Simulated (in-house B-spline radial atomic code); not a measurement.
# At⁶⁴⁺: ionisation energy by several methods

How far do functionals differ on the ionisation energy of At⁶⁴⁺? Each run solves At⁶⁴⁺ and then the next ion ([Ar] 3d2).

Program: in-house B-spline radial atomic code version 1. Level of theory: scalar-relativistic (X2C), several functionals, spin-polarised; spherical all-electron atom at the radial basis limit. These are calculated values, not measurements, unless marked.

## 1. Starting point

```
element       : astatine (Z = 85)
charge        : +64
electrons     : 21
configuration : [Ar] 3d3
nucleus       : Fermi, rms radius 5.539 fm
```

The outer shells:

[Ar] 3d3
```
[Ar] core
3d [↑ ][↑ ][↑ ][  ][  ]
```

Where spins are not typed, each open shell is filled with up spins first.

## 2. M06-L, a meta-GGA

Input settings:

```ini
Z = 85
electrons = 21.0
configuration = [Ar] 3d3
hamiltonian = x2c
method = m06l
spin_polarised = True
nucleus = fermi
rms_radius = 5.539118752509976
mass_number = 210
atomic_mass = 209.987147423
speed_of_light = 137.035999084
```

The program writes no log. Results of the run, from its result record (rounded, main fields):

```text
{
  "status": "converged",
  "warnings": ["restarted with heavier damping", "states collapsed into the nucleus by a negative tau potential were left out of the aufbau"],
  "scf [iteration, energy, orbital gradient]": [
    [1, -18535.2215455, 0.326],
    [2, -18535.2458087, 0.00421],
    [3, -18535.2458105, 0.00337],
    [4, -18535.245811, 0.00269],
    [5, -18535.2458095, 0.00216],
    [6, -18535.2458139, 0.00173],
    [7, -18535.2458151, 0.00138],
    [8, -18535.2458161, 0.00111],
    [9, -18535.2458165, 0.000885],
    [10, -18535.2458165, 0.000709],
    [11, -18535.2458167, 0.000568],
    [12, -18535.2458166, 0.000454],
    [13, -18535.2458167, 0.000364],
    [14, -18535.2458167, 0.000291],
    [15, -18535.2458168, 0.000233],
    [16, -18535.2458167, 0.000217],
    [17, -18535.2458151, 0.000699],
    [18, -18535.2458159, 0.000287],
    [19, -18535.245815, 0.000295],
    [20, -18535.2458141, 0.000354],
    [21, -18535.245811, 0.000501],
    [22, -18535.2458142, 0.000352],
    [23, -18535.2458136, 0.000379],
    [24, -18535.2458141, 0.000333],
    [25, -18535.2458162, 0.000259],
    [26, -18535.2458168, 0.000274],
    [27, -18535.2458168, 0.000257],
    [28, -18535.2458165, 0.000254],
    [29, -18535.2458157, 0.000304],
    [30, -18535.2458158, 0.000273],
    [31, -18535.245814, 0.000554],
    [32, -18535.2458158, 0.000917],
    [33, -18535.2458164, 0.000749],
    [34, -18535.2458164, 0.000718],
    [35, -18535.2458164, 0.000424],
    [36, -18535.2458166, 0.000528],
    [37, -18535.2458167, 0.000482],
    [38, -18535.2458165, 0.000608],
    [39, -18535.2458166, 0.000528],
    [40, -18535.2458147, 0.000399],
    [41, -18535.2458165, 0.000312],
    [42, -18535.2458165, 0.000423],
    [43, -18535.2458165, 0.000271],
    [44, -18535.2458166, 0.000255],
    [45, -18535.2458168, 9.61e-05],
    "... 16 more rows left out ..."
  ],
  "energy [hartree]": {"total": -18535.2458168, "kinetic": 22533.8854408, "nuclear": -43031.3680354, "coulomb": 2204.08835461, "xc": -241.851576886},
  "orbitals [hartree, bohr; first row names the columns]": [
    ["name", "occ", "eps", "<r>", "<r^2>", "<1/r>", "r_max"],
    ["1s up", 1.0, -3691.0238, 0.014396, 0.0002956, 121.16, 0.0082696],
    ["1s down", 1.0, -3691.008, 0.014396, 0.00029559, 121.17, 0.0082696],
    ["2s up", 1.0, -811.84336, 0.062951, 0.0047583, 28.911, 0.053949],
    ["2s down", 1.0, -810.90698, 0.06289, 0.0047492, 28.948, 0.053916],
    ["2p up", 3.0, -720.11533, 0.05766, 0.0040783, 22.429, 0.044679],
    ["2p down", 3.0, -719.3587, 0.05759, 0.004068, 22.453, 0.044642],
    ["3s up", 1.0, -310.95125, 0.15698, 0.028265, 10.934, 0.14877],
    ["3s down", 1.0, -309.85311, 0.15732, 0.028381, 10.89, 0.14896],
    ["3p up", 3.0, -284.18184, 0.15698, 0.028601, 9.1651, 0.14783],
    ["3p down", 3.0, -283.07398, 0.1574, 0.028743, 9.1302, 0.14806],
    ["3d up", 3.0, -260.49111, 0.14097, 0.022962, 8.3949, 0.11894]
  ],
  "sum_r [bohr^k]": {"-1": 536.7306, "1": 2.180756, "2": 0.3321042},
  "ionisation_energy [hartree]": 263.409535
}
```

It took 1.5 s on 1 thread, shared host.

The run also solves the next ion with the same method; the record keeps the difference, ionisation_energy. Meta-GGA runs start from a PBE run whose iterations are not counted.

## 3. OLYP, a GGA

Changes to the settings of step 2:

```diff
@@ -4,3 +4,3 @@
 hamiltonian = x2c
-method = m06l
+method = optx,lyp
 spin_polarised = True
```

Result record:

```text
{
  "status": "converged",
  "iterations": 7,
  "energy [hartree]": {"total": -18538.8847199, "kinetic": 22543.6417275, "nuclear": -43041.8399943, "coulomb": 2204.82711887, "xc": -245.513571929},
  "orbitals [hartree, bohr; first row names the columns]": [
    ["name", "occ", "eps", "<r>"],
    ["1s up", 1.0, -3687.0139, 0.014397],
    ["1s down", 1.0, -3687.0041, 0.014397],
    ["2s up", 1.0, -810.275, 0.062993],
    ["2s down", 1.0, -809.51553, 0.06294],
    ["2p up", 3.0, -719.21554, 0.057658],
    ["2p down", 3.0, -718.60334, 0.057597],
    ["3s up", 1.0, -310.25419, 0.15711],
    ["3s down", 1.0, -309.39301, 0.15732],
    ["3p up", 3.0, -283.85474, 0.15699],
    ["3p down", 3.0, -282.97943, 0.15726],
    ["3d up", 3.0, -260.59536, 0.14076]
  ],
  "sum_r [bohr^k]": {"-1": 536.8814, "1": 2.179946, "2": 0.3319251},
  "ionisation_energy [hartree]": 263.557006
}
```

It took 0.16 s on 1 thread, shared host.

## 4. BLYP, a GGA

Changes to the settings of step 3:

```diff
@@ -4,3 +4,3 @@
 hamiltonian = x2c
-method = optx,lyp
+method = b88,lyp
 spin_polarised = True
```

Result record:

```text
{
  "status": "converged",
  "iterations": 7,
  "energy [hartree]": {"total": -18537.818566, "kinetic": 22543.9898257, "nuclear": -43041.7455679, "coulomb": 2204.35124235, "xc": -244.414066118},
  "orbitals [hartree, bohr; first row names the columns]": [
    ["name", "occ", "eps", "<r>"],
    ["1s up", 1.0, -3687.6679, 0.014394],
    ["1s down", 1.0, -3687.6596, 0.014394],
    ["2s up", 1.0, -809.95859, 0.062993],
    ["2s down", 1.0, -809.26992, 0.062953],
    ["2p up", 3.0, -718.8609, 0.057658],
    ["2p down", 3.0, -718.29775, 0.05761],
    ["3s up", 1.0, -309.99645, 0.15719],
    ["3s down", 1.0, -309.17838, 0.15738],
    ["3p up", 3.0, -283.60279, 0.15708],
    ["3p down", 3.0, -282.78494, 0.15731],
    ["3d up", 3.0, -260.31401, 0.14084]
  ],
  "sum_r [bohr^k]": {"-1": 536.8876, "1": 2.180787, "2": 0.3322454},
  "ionisation_energy [hartree]": 263.287295
}
```

It took 0.16 s on 1 thread, shared host.

## 5. The ladder

| method | rung | total energy (hartree) | ΔSCF (eV) | −ε highest (eV) | ΔSCF less tabulated (eV) |
| --- | --- | --- | --- | --- | --- |
| OLYP | GGA | -18538.8847 | 7171.75 | 7091.16 (3d up) | -58.25 |
| BLYP | GGA | -18537.8186 | 7164.41 | 7083.51 (3d up) | -65.59 |
| M06-L | meta-GGA | -18535.2458 | 7167.74 | 7088.32 (3d up) | -62.26 |

**Reading.** Tables give 7230 ± 24 eV (tabulated theoretical; NIST Atomic Spectra Database) for the ionisation energy. OLYP misses by -58.25 eV, the least, and BLYP by -65.59 eV (0.91 %), the most. All methods miss on the same side by much the same amount, which points to something that they share. Relativistic terms that these runs lack can be as large as the gaps between close methods, so the nearest may be so by luck. Spin-orbit coupling is left out. Open shells are averaged (over orientations, and over spins where the run is restricted), while tables refer to the lowest levels.

Members of this set that are not shown: 4 used exact exchange with fractional occupations of an open shell, which is unsound here.

Cost against accuracy (CPU time on one thread of a shared host; * marks runs that also wrote radial tables):

| method | CPU time | miss (eV) |
| --- | --- | --- |
| OLYP | 0.15 s | -58.25 |
| BLYP | 0.15 s | -65.59 |
| M06-L | 1.4 s | -62.26 |
